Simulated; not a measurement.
# CrAgO2: relaxation and properties, part 2 of 4

This session takes CrAgO2 and sets out to find the equilibrium cell, compute bands, density of states and charges and get the carriers' masses.

DFT PBE+U, scalar-relativistic, plane waves, PAW. Earlier steps stand in the parts before.

## Step 3: Relaxing cell and atoms

input.yaml reads:

```yaml
crystal:
  lattice:
    - [1.4925, 0.8616952768, 6.17]
    - [-1.4925, 0.8616952768, 6.17]
    - [0.0, -1.7233905535, 6.17]
  atoms:
    - { symbol: Cr, position: [0.5, 0.5, 0.5], spin: 2.74 }
    - { symbol: Ag, position: [0.0, 0.0, 0.0] }
    - { symbol: O, position: [0.1119, 0.1119, 0.1119] }
    - { symbol: O, position: [0.8881, 0.8881, 0.8881] }
basis:
  ecutwfc: 420
kpoints:
  mp_grid: { grid: [12, 12, 12] }
hamiltonian:
  xc: pbe
  hubbard: { sites: [{ species: Cr, l: d, u_eff: 3.7 }] }
scf:
  occupations: { method: gaussian, width: 0.02 }
output:
  forces: true
  stress: true
  eigenvalues: true
  populations: true
  write_density: true
  write_potential: true
  elf: true
  volumetric_format: npy
magnetization:
  spin_polarized: true
relax:
  adjacent_minimum: "off"
  f_tol: 0.005
  max_steps: 80
  cell: { stress_tol: 0.05 }
```

Launch:

```
> dft run input.yaml --threads 1 --pin off --max-ram 2560MiB --backend cpu --events-out ev --progress --plain --runs-dir out
```

The log of the run:

```text
Warning: RAYON_NUM_THREADS=1 ignored (pool sized by the plan → 1); use --threads N
basis.fft_grid_basis auto: the FFT boxes are laid along the combinations [[1, -1, 0], [0, 1, 0], [0, -1, 1]] of the cell's own vectors, 2.985, 6.406 and 2.985 Å long. The dense box has 20×45×20 points. Along the cell's own vectors, as sized, it would have 45×45×45, 5.06 times as many. Of the 12 symmetry operations that the crystal satisfies within crystal.symmetry.tolerance (time reversal apart; of a slab, those that keep its plane) the dense box along the cell's own vectors carries 12, and the one as laid loses 8 of those. basis.fft_grid_basis: typed keeps the cell's own vectors: state it where this run's energies or levels are differenced outside the engine with another run's, or held beside a run that keeps those vectors. Those combinations have planes normal to reciprocal vector 3, as the cell's own vectors have. Each planar average written beside output.write_density, output.write_potential has a row for each plane of the box: 20. The volumetric files lie along those combinations, not along the cell's own vectors: a cube or XSF file states them, and fields.json those of NumPy files.
Cr: projections on atomic orbitals take those of the free atom [Ne] 3s2 3p6 3d5 4s1, of charge +0.00 (hamiltonian.pseudopotentials.projection_atoms); the dataset's partial waves leave at most 7.0e-7 of an orbital's norm unspanned inside its sphere
Ag: projections on atomic orbitals take those of the free atom [Ar 3d10] 4s2 4p6 4d10 5s1, of charge +0.00 (hamiltonian.pseudopotentials.projection_atoms); the dataset's partial waves leave at most 1.2e-5 of an orbital's norm unspanned inside its sphere
O: projections on atomic orbitals take those of the free atom [He] 2s2 2p4, of charge +0.00 (hamiltonian.pseudopotentials.projection_atoms); the dataset's partial waves leave at most 1.9e-8 of an orbital's norm unspanned inside its sphere
Engine: dft, aarch64-unknown-linux-gnu
Pseudopotentials: kind: paw
Pseudopotential: Cr, paw, valence charge 14, recommended cutoff 420 eV (normal), Cr.paw
Pseudopotential: Ag, paw, valence charge 19, recommended cutoff 420 eV (normal), Ag.paw
Pseudopotential: O, paw, valence charge 6, recommended cutoff 420 eV (normal), O.paw
Functional definition: PBE
  parameter kappa = 0.804
  parameter beta = 0.06672455060314922
  exchange = pbe_x(kappa = kappa, mu = beta*pi^2/3)
  correlation = pbe_c(beta = beta)
Crystal: 4 atoms, lattice volume = 47.611 Å³
Basis set: ecut = 420 eV, 915 PW (Γ), FFT grids on a1−a2, a2, −a2+a3, exchange–correlation on 40×90×40 points (8 copies of the dense FFT grid, shifted against one another)
Bands: 29, of which v1, the nominal top of the filled ones, is band 23 counted from 1 (22 counted from 0)
Symmetry: 12 space group operations
Space group: R-3m (ITA 166), of the structure as read, at distance tolerance 3.6e-5 Å
Magnetic group: BNS 166.97 (UNI 1327), of the structure as read, at distance tolerance 3.6e-5 Å
k-points: 189 of 1728
Non-local potential: Cr, projectors of the file, l = 0: 3, l = 1: 2, l = 2: 3, l = 3: 1
Non-local potential: Ag, projectors of the file, l = 0: 3, l = 1: 2, l = 2: 2, l = 3: 1
Non-local potential: O, projectors of the file, l = 0: 2, l = 1: 2, l = 2: 1
PAW form: soft (Blöchl's): semilocal exchange-correlation on the pseudo side does not see the compensation charge
PAW one-centre angular grid: Cr, 590 points (default); XC on 64 Gauss nodes
PAW one-centre angular grid: Ag, 590 points (default); XC on 64 Gauss nodes
PAW one-centre angular grid: O, 110 points (default); XC on 64 Gauss nodes
Initial density: superposition of atomic densities (chi_scale 0.1, normalization cell, long waves kept (reshape's long-wave potential 0.55 eV rms))
Starting moments: Σ|m| = 2.74 μB on 1 of 4 sites
Initial wavefunctions: pseudopotential atomic-orbital guess
Functional: x = pbe(κ = 0.804, μ = 0.2195149727645171), c = pbe(β = 0.06672455060314922)
SCF iter   1: F=—  HF=-12100.355771 eV  |F-HF|=—  |Δ(HF+E_count)|=         —  Δρ=5.75e-2 (↑4.14e-2 ↓5.75e-2)  dr2=3.07e0  dr2_m=5.87e-1  M=2.977 μB ∫|m|=3.328 μB  β_m=1.00  ethr=3.10e-3  ⟨swp⟩=5.0  Hψ=38129  notcnv=0
preconditioner: auto → Kerker (q_TF=auto, 2.703 Å⁻¹)  [metal: Δε(μ)=0.003 eV  Ē_g=11.271 eV  σ=0.020 eV  W_gap=0.09  n_scr=16 (ndim 8)  ℏωp=29.0 eV  f_vac=0.000  D(μ)=0.85/eV (n_scr^D=2)]
spin=Collinear: Kerker preconditioning applied to the charge; magnetization (m = ρ↑ − ρ↓) channel mixes plain (no charge-response kernel on spin).
SCF iter   2: F=—  HF=-12100.847503 eV  |F-HF|=—  |Δ(HF+E_count)|=   4.92e-1  Δρ=2.36e-2 (↑2.14e-2 ↓2.36e-2)  dr2=1.17e0  dr2_m=2.42e-2  M=3.000 μB ∫|m|=3.385 μB  β_m=1.00  ethr=3.10e-3  ⟨swp⟩=2.0  Hψ=16620  notcnv=0  defer=429
preconditioner: auto → none  [insulator: Δε(μ)=0.589 eV  Ē_g=11.195 eV  σ=0.020 eV  W_gap=1.00  n_scr=16 (ndim 8)  ℏωp=29.0 eV  f_vac=0.000  D(μ)=0.00/eV (n_scr^D=0)  ε∞_Penn≈7.7]
SCF iter   3: F=—  HF=-12101.057768 eV  |F-HF|=—  |Δ(HF+E_count)|=   2.10e-1  Δρ=9.51e-3 (↑9.51e-3 ↓8.64e-3)  dr2=1.42e-1  dr2_m=4.73e-3  M=3.000 μB ∫|m|=3.376 μB  β_m=1.00  ethr=2.60e-3  ⟨swp⟩=2.0  Hψ=14558  notcnv=0  defer=431
SCF iter   4: F=—  HF=-12101.224829 eV  |F-HF|=—  |Δ(HF+E_count)|=   1.67e-1  Δρ=3.90e-3 (↑3.90e-3 ↓3.17e-3)  dr2=1.40e-2  dr2_m=4.95e-4  M=3.000 μB ∫|m|=3.358 μB  β_m=1.00  ethr=3.15e-4  ⟨swp⟩=2.9  Hψ=22224  notcnv=0  defer=468
SCF iter   5: F=—  HF=-12101.332151 eV  |F-HF|=—  |Δ(HF+E_count)|=   1.07e-1  Δρ=2.68e-3 (↑2.68e-3 ↓1.58e-3)  dr2=4.81e-3  dr2_m=6.49e-4  M=3.000 μB ∫|m|=3.321 μB  β_m=0.30  ethr=3.12e-5  ⟨swp⟩=2.5  Hψ=19448  notcnv=0  defer=468
Mixer restart at iter 5: flushing history
spin-set hold released at iteration 5 (site moments contracting): the magnetisation degrees of freedom join the quasi-Newton model from the next iteration; the mixer history was flushed
SCF iter   6: F=—  HF=-12101.391228 eV  |F-HF|=—  |Δ(HF+E_count)|=   5.91e-2  Δρ=1.94e-3 (↑1.94e-3 ↓1.59e-3)  dr2=1.15e-3  dr2_m=7.77e-4  M=3.000 μB ∫|m|=3.303 μB  β_m=0.65  ethr=1.07e-5  ⟨swp⟩=2.0  Hψ=18906  notcnv=0  defer=468
SCF iter   7: F=—  HF=-12101.464025 eV  |F-HF|=—  |Δ(HF+E_count)|=   7.28e-2  Δρ=5.15e-3 (↑5.15e-3 ↓2.11e-3)  dr2=2.20e-2  dr2_m=1.37e-3  M=3.000 μB ∫|m|=3.234 μB  β_m=0.50  ethr=2.55e-6  ⟨swp⟩=2.3  Hψ=21340  notcnv=0  defer=468
Mixer restart at iter 7: flushing history
SCF iter   8: F=—  HF=-12100.569693 eV  |F-HF|=—  |Δ(HF+E_count)|=         —  Δρ=2.49e-3 (↑2.30e-3 ↓2.49e-3)  dr2=1.78e-4  dr2_m=2.37e-3  M=3.000 μB ∫|m|=3.204 μB  β_m=1.00  ethr=2.55e-6  ⟨swp⟩=2.7  Hψ=23133  notcnv=0  defer=468
Mixer restart at iter 8: flushing history
SCF iter   9: F=—  HF=-12101.460999 eV  |F-HF|=—  |Δ(HF+E_count)|=   8.91e-1  Δρ=1.52e-3 (↑1.52e-3 ↓7.42e-4)  dr2=1.80e-3  dr2_m=9.75e-5  M=3.000 μB ∫|m|=3.196 μB  β_m=0.50  ethr=1.11e-4  ⟨swp⟩=2.1  Hψ=16238  notcnv=0  defer=468
SCF iter  10: F=—  HF=-12101.461328 eV  |F-HF|=—  |Δ(HF+E_count)|=   3.30e-4  Δρ=1.60e-3 (↑1.60e-3 ↓1.15e-3)  dr2=3.29e-3  dr2_m=8.39e-5  M=3.000 μB ∫|m|=3.201 μB  β_m=0.50  ethr=4.00e-6  ⟨swp⟩=2.0  Hψ=21724  notcnv=0  defer=468
SCF iter  11: F=—  HF=-12101.460721 eV  |F-HF|=—  |Δ(HF+E_count)|=   6.07e-4  Δρ=3.15e-4 (↑3.15e-4 ↓1.84e-4)  dr2=3.70e-5  dr2_m=1.58e-5  M=3.000 μB ∫|m|=3.199 μB  β_m=0.59  ethr=4.00e-6  ⟨swp⟩=2.1  Hψ=17454  notcnv=0  defer=468
SCF iter  12: F=—  HF=-12101.460769 eV  |F-HF|=—  |Δ(HF+E_count)|=   4.73e-5  Δρ=2.57e-4 (↑2.57e-4 ↓1.21e-4)  dr2=8.84e-5  dr2_m=5.31e-6  M=3.000 μB ∫|m|=3.200 μB  β_m=0.59  ethr=8.23e-8  ⟨swp⟩=2.0  Hψ=18574  notcnv=0  defer=468
SCF iter  13: F=—  HF=-12101.460757 eV  |F-HF|=—  |Δ(HF+E_count)|=   1.18e-5  Δρ=7.42e-5 (↑7.42e-5 ↓4.50e-5)  dr2=3.22e-6  dr2_m=7.93e-7  M=3.000 μB ∫|m|=3.200 μB  β_m=0.59  ethr=8.23e-8  ⟨swp⟩=2.3  Hψ=16465  notcnv=0  defer=468
SCF iter  14: F=—  HF=-12101.460758 eV  |F-HF|=—  |Δ(HF+E_count)|=         —  Δρ=4.42e-5 (↑4.42e-5 ↓3.32e-5)  dr2=9.53e-8  dr2_m=6.19e-7  M=3.000 μB ∫|m|=3.201 μB  β_m=1.00  ethr=7.15e-9  ⟨swp⟩=2.1  Hψ=15948  notcnv=0  defer=468
Mixer restart at iter 14: flushing history
SCF iter  15: F=—  HF=-12100.665722 eV  |F-HF|=—  |Δ(HF+E_count)|=         —  Δρ=2.10e-2 (↑2.10e-2 ↓1.07e-5)  dr2=2.34e-1  dr2_m=4.84e-2  M=3.000 μB ∫|m|=3.482 μB  ethr=1.11e-4  ⟨swp⟩=1.8  Hψ=14342  notcnv=0  defer=468
Mixer restart at iter 15: flushing history
SCF iter  16: F=—  HF=-12101.460757 eV  |F-HF|=—  |Δ(HF+E_count)|=         —  Δρ=3.64e-5 (↑3.64e-5 ↓2.29e-5)  dr2=1.25e-7  dr2_m=3.64e-7  M=3.000 μB ∫|m|=3.201 μB  β_m=0.59  ethr=2.12e-10  ⟨swp⟩=4.5  Hψ=35005  notcnv=0  defer=449
SCF iter  17: F=—  HF=-12101.460758 eV  |F-HF|=—  |Δ(HF+E_count)|=   2.39e-7  Δρ=2.41e-5 (↑1.01e-5 ↓2.41e-5)  dr2=2.33e-7  dr2_m=1.03e-7  M=3.000 μB ∫|m|=3.201 μB  β_m=0.66  ethr=2.12e-10  ⟨swp⟩=2.0  Hψ=22106  notcnv=0  defer=449
SCF iter  18: F=—  HF=-12101.460758 eV  |F-HF|=—  |Δ(HF+E_count)|=   2.74e-7  Δρ=3.87e-5 (↑3.87e-5 ↓8.23e-6)  dr2=1.16e-6  dr2_m=1.09e-7  M=3.000 μB ∫|m|=3.201 μB  β_m=0.51  ethr=2.12e-10  ⟨swp⟩=2.5  Hψ=19058  notcnv=0  defer=449  recentre
SCF iter  19: F=-12101.460758 eV  HF=-12101.460758 eV  |F-HF|=1.10e-8  |Δ(HF+E_count)|=   1.60e-7  Δρ=5.36e-6 (↑2.21e-6 ↓5.36e-6)  dr2=1.52e-8  dr2_m=2.64e-9  M=3.000 μB ∫|m|=3.201 μB  ethr=2.12e-10  ⟨swp⟩=9.4  Hψ=65608  notcnv=0
SCF 1 converged in 19 iterations: F = -12101.460758 eV  dr2 = 1.52e-8
relax step   1: F+E_penalty+E_count = -12101.46075778 eV  Δ(F+E_penalty+E_count) = +0.000e0 eV  max|allowed force component| = 2.616e-1 eV/Å  Δτ_max = 0.0000 Å  P = +6.901 GPa  Ω = 47.611 Å³  (19 SCF iters, dr2 threshold 1.00e-7 eV, accepted)
[... from here on, the SCF cycles and remarks between the steps are left out ...]
relax step   2: F+E_penalty+E_count = -12101.50493038 eV  Δ(F+E_penalty+E_count) = -4.417e-2 eV  max|allowed force component| = 7.120e-2 eV/Å  Δτ_max = 0.0285 Å  P = +1.524 GPa  Ω = 49.463 Å³  energy of the carried Pulay correction = -6.611e-3 eV  (8 SCF iters, dr2 threshold 4.00e-7 eV, accepted)
relax step   3: F+E_penalty+E_count = -12101.50653729 eV  Δ(F+E_penalty+E_count) = -1.607e-3 eV  max|allowed force component| = 1.748e-2 eV/Å  Δτ_max = 0.0024 Å  P = +0.252 GPa  Ω = 49.800 Å³  energy of the carried Pulay correction = -7.784e-3 eV  (7 SCF iters, dr2 threshold 4.00e-7 eV, accepted)
relax step   4: F+E_penalty+E_count = -12101.50644069 eV  Δ(F+E_penalty+E_count) = +9.660e-5 eV  max|allowed force component| = 3.166e-4 eV/Å  Δτ_max = 0.0010 Å  P = -0.001 GPa  Ω = 49.859 Å³  energy of the carried Pulay correction = -7.990e-3 eV  (5 SCF iters, dr2 threshold 4.00e-7 eV, accepted)
relax step   5: F+E_penalty+E_count = -12101.51701906 eV  Δ(F+E_penalty+E_count) = -1.058e-2 eV  max|allowed force component| = 9.189e-4 eV/Å  Δτ_max = 0.0000 Å  P = +0.342 GPa  Ω = 49.859 Å³  stress off target by 4.05e-1 GPa  SCF on the basis re-selected at this cell (its energy is not comparable with the rows above)  (9 SCF iters)
relax step   6: F+E_penalty+E_count = -12101.51676583 eV  Δ(F+E_penalty+E_count) = +2.532e-4 eV  max|allowed force component| = 2.526e-3 eV/Å  Δτ_max = 0.0010 Å  P = +0.035 GPa  Ω = 49.977 Å³  energy of the carried Pulay correction = -4.191e-4 eV  (5 SCF iters, dr2 threshold 4.00e-7 eV, accepted)
relax step   7: F+E_penalty+E_count = -12101.51718933 eV  Δ(F+E_penalty+E_count) = -4.235e-4 eV  max|allowed force component| = 2.258e-3 eV/Å  Δτ_max = 0.0000 Å  P = +0.042 GPa  Ω = 49.977 Å³  stress off target by 5.90e-2 GPa  SCF on the basis re-selected at this cell (its energy is not comparable with the rows above)  (8 SCF iters)
relax step   8: F+E_penalty+E_count = -12101.51713526 eV  Δ(F+E_penalty+E_count) = +5.407e-5 eV  max|allowed force component| = 6.847e-4 eV/Å  Δτ_max = 0.0001 Å  P = +0.001 GPa  Ω = 49.993 Å³  energy of the carried Pulay correction = -5.748e-5 eV  (5 SCF iters, dr2 threshold 8.70e-9 eV, accepted)
relax step   9: F+E_penalty+E_count = -12101.51719737 eV  Δ(F+E_penalty+E_count) = -6.211e-5 eV  max|allowed force component| = 6.459e-4 eV/Å  Δτ_max = 0.0000 Å  P = +0.001 GPa  Ω = 49.993 Å³  stress off target by 4.40e-3 GPa  SCF on the basis re-selected at this cell (its energy is not comparable with the rows above)  (7 SCF iters)
basis re-selected at this cell: Δ(F+E_penalty+E_count) = -6.211e-5 eV, ΔP = +0.000 GPa vs the last step (what re-selecting the basis moved, of the pressure what is left beyond the Pulay correction that the steps carried, after the strain that the cell walked since its last selection, with what the two solves' SCF thresholds leave and, on support functions, any second-order correction that the steps lacked; it is no measure of the basis error at this ecutwfc). This SCF's stress stands 4.40e-3 GPa from its target on what of the cell is left free (relax.cell.stress_tol is 5.00e-2 GPa) and its largest allowed force component is 6.46e-4 eV/Å (relax.f_tol is 5.00e-3 eV/Å): within both
SCF converged after 7 iterations
Magnetization: 3.0000 μB (24.0000 up, 21.0000 down)
Absolute magnetization: 3.2519 μB (∫|ρ↑−ρ↓|, with the PAW one-centre terms)
Spin contamination: 0.0371 ħ² per cell (⟨S²⟩ above its minimum at these occupations)
Per-site moments (μB) at R_I (Å): [(2.530481842597316, 0.8340050943486825), (0.0013620665457059634, 0.8697863942469697), (-0.05049759961074706, 0.8340050943486825), (-0.050497599610746874, 0.8340050943486831)]
Free energy (F): -12101.517197 eV
Harris-Foulkes:  -12101.517197 eV  (|F-HF|=1.46e-11)
Internal energy: -12101.517197 eV  (E = F + TS)
E sigma→0 (E₀):  -12101.517197 eV
Fermi energy:    12.073253 eV
--- Per-component energies (eV) ---
  E_band       = -547.284975
  E_kinetic    = 1214.997378
  E_local      = -4744.879986  (includes V_loc(G=0)·N_el)
  E_nonlocal   = 257.579157
  E_hartree    = 2024.240130
  E_xc         = -469.403516
  E_vxc        = -597.655889  (∫ρ·V_xc dr)
  E_hubbard    = 1.913339  (on-site DFT+U / exact-exchange correction)
  E_vhub       = -4.111685  (the Hubbard potential's part of the band-sum identity)
  E_paw        = -5413.854439  (= ΣΔE_a)
  E_vpaw       = -721.699376  (= ΣTr[D̂ρ^β])
  E_aug_tail   = 0.005362  (compensation charges beyond the density's cutoff)
  E_ewald      = -4972.114623
  E_smearing   = -0.000000  (= −TS)
  E_closure    = 0.000000  (closes the sum)
  Σ components = -12101.517197   (vs F -12101.517197, Δ=0.00e0)
--- Forces (eV/Å), atoms counted from 1 ---
  atom   1  Cr    -0.00000000     0.00000000     0.00000000
  atom   2  Ag     0.00000000     0.00000000     0.00000000
  atom   3  O      0.00000000    -0.00000000    -0.00064587
  atom   4  O     -0.00000000     0.00000000     0.00064587
  max |Σ_I F_I| component: 9.25e-18 eV/Å
--- Stress (GPa, compression-positive) ---
        0.003801       0.000000       0.000000
        0.000000       0.003801      -0.000000
        0.000000      -0.000000      -0.004400
  P = ⅓ Tr σ = 0.0011 GPa (0.011 kbar)
--- Band table (eV; the first three rows and the last of 378) ---
  k-point 0 ↑: bands = ["-79.4979", "-61.3404", "-43.0150", "-42.9418", "-42.9418", "-32.6467", "-32.6104", "-32.6104", "-7.4599", "-5.9464", "4.1024", "6.4787", "6.4787", "6.6722", "7.9494", "7.9494", "8.5897", "8.5897", "8.6733", "9.3675", "9.3675", "9.7729", "9.7729", "9.8246", "13.2652", "15.0563", "15.0563", "17.6483", "19.8073"]
[... 3 lines left out ...]
Occupation matrices written to <dir>
--- Relaxed structure (6 steps of the walk, 6 accepted, 3 SCFs on fresh bases) ---
  F+E_penalty+E_count = -12101.51719737 eV   max|allowed force component| = 6.459e-4 eV/Å   (the final SCF, on the basis selected at the relaxed cell)
  cell:  # Å, volume = 49.9932 Å³
    - [1.5253666006336668, 0.8806708175054668, 6.202567362662946]
    - [-1.5253666006336668, 0.8806708175054668, 6.202567362662946]
    - [6.349845681922062e-35, -1.76134163496067, 6.2025673626700835]
  atoms:
    - { symbol: Cr, position: [0.49999999999999994, 0.49999999999999994, 0.4999999999999999] }
    - { symbol: Ag, position: [-1.4643465322555443e-20, -1.464346532255547e-20, -1.464346532269779e-20] }
    - { symbol: O, position: [0.11331722030968107, 0.11331722030968107, 0.11331722030968108] }
    - { symbol: O, position: [0.8866827796903188, 0.8866827796903188, 0.8866827796903188] }
--- Löwdin populations: 4 sites ---
  site symbol       q [e]    m [muB]
     0     Cr     12.6881     3.0098
     1     Ag     18.4673     0.0364
     2      O      6.8257    -0.0478
     3      O      6.8257    -0.0478
  spilling = 0.004291 (of n_electrons = 45.000000)
```

Run time: 12 min. Hardware: 1 thread of Arm Neoverse N1, shared host; peak memory 0.9 GiB.

Relaxation path:

```
step  E - E(step 1) (eV/cell)  largest force component (eV/Å)  pressure (GPa)  volume (Å³)
   1                   0.0000                          0.2616            6.90        47.61
   2                  -0.0442                          0.0712            1.52        49.46
   3                  -0.0458                          0.0175            0.25        49.80
   4                  -0.0457                          0.0003            0.00        49.86
   5                  -0.0563                          0.0009            0.34        49.86
   6                  -0.0560                          0.0025            0.04        49.98
   7                  -0.0564                          0.0023            0.04        49.98
   8                  -0.0564                          0.0007            0.00        49.99
   9                  -0.0564                          0.0006            0.00        49.99
```

Step 1 is the start. Steps 5, 7, 9 each repeat the geometry before them on a plane-wave basis chosen anew, so the energy can jump there without any move.

Lengths and angles in the start's conventional setting:

|  | before | after | change |
| --- | --- | --- | --- |
| a (Å) | 2.985 | 3.051 | +2.2 % |
| b (Å) | 2.985 | 3.051 | +2.2 % |
| c (Å) | 18.510 | 18.608 | +0.5 % |
| volume (Å³/atom) | 11.90 | 12.50 | +5.0 % |
| shortest distance (Å) | 1.999 | 2.022 | +1.1 % |
| space group (0.01 Å) | R-3m | R-3m | same |

Forces and stress were held to the start's 12 operations: a distortion of lower symmetry was not tested.

Per atom:

| atom | moment in the atom's sphere (μB) | Löwdin electrons |
| --- | --- | --- |
| Cr1 | 2.53 | 12.69 |
| Ag2 | 0.00 | 18.47 |
| O3 | -0.05 | 6.83 |
| O4 | -0.05 | 6.83 |

The Löwdin counts miss 0.19 of the 45 electrons, which the atomic orbitals do not span, so they are no charges.

Axes a, b and c in the maps are those of this run's conventional cell (a, b, c = 3.051, 3.051, 18.608 Å).

Density in a lattice plane of the grid's cell (edges 3.05 and 18.61 Å, at 0.000 of the third edge), which holds Cr and Ag and O.

Ten even steps from ' ' (0.03 e/Å³) to '@' (21.61 e/Å³):
```
            
::..      ..
            
            
            
            
            
            
            
@@--      --
            
            
            
            
            
            
            
::..      ..
            
@@--      --
```
Columns run along the first of these edges and rows up along the second, over one cell in 6 and 20 even steps from the bottom left corner. Atoms in the plane (fractional): Cr at (1.00, 0.50), Ag at (0.00, 0.00), O at (1.00, 0.11), O at (1.00, 0.89).

ELF in the same plane.

Ten even steps from ' ' (0.01) to '@' (0.94):
```
......  ....
++%%==  ==%%
##**..::..**
    ::--::  
    ::==::  
  ....::....
....::--::..
    ......  
--..==##==..
@@%%..  ..%%
--..==##==..
    ......  
....::--::..
  ....::....
    ::==::  
    ::--::  
##**..::..**
++%%==  ==%%
......  ....
@@**--..--**
```
Columns run along the first of these edges and rows up along the second, over one cell in 6 and 20 even steps from the bottom left corner. Atoms in the plane (fractional): Cr at (1.00, 0.50), Ag at (0.00, 0.00), O at (1.00, 0.11), O at (1.00, 0.89).

Both are smooth fields of the valence electrons: close to the nuclei they are not physical.

Spin density (up less down) in a lattice plane of the grid's cell (edges 3.05 and 18.61 Å, at 0.000 of the third edge), which holds Cr and Ag and O.

Ten even steps from ' ' (-0.03 e/Å³) to '@' (4.62 e/Å³):
```
            
            
            
            
            
            
            
            
            
@@--      --
            
            
            
            
            
            
            
            
            
            
```
Columns run along the first of these edges and rows up along the second, over one cell in 6 and 20 even steps from the bottom left corner. Atoms in the plane (fractional): Cr at (1.00, 0.50), Ag at (0.00, 0.00), O at (1.00, 0.11), O at (1.00, 0.89).

Maxima of ELF outside the ion cores: 0.86 on the O–Cr line, 0.7 Å from O; 0.85 in the shell around O, 0.6 Å from O.

(Continued in part 3 of 4.)
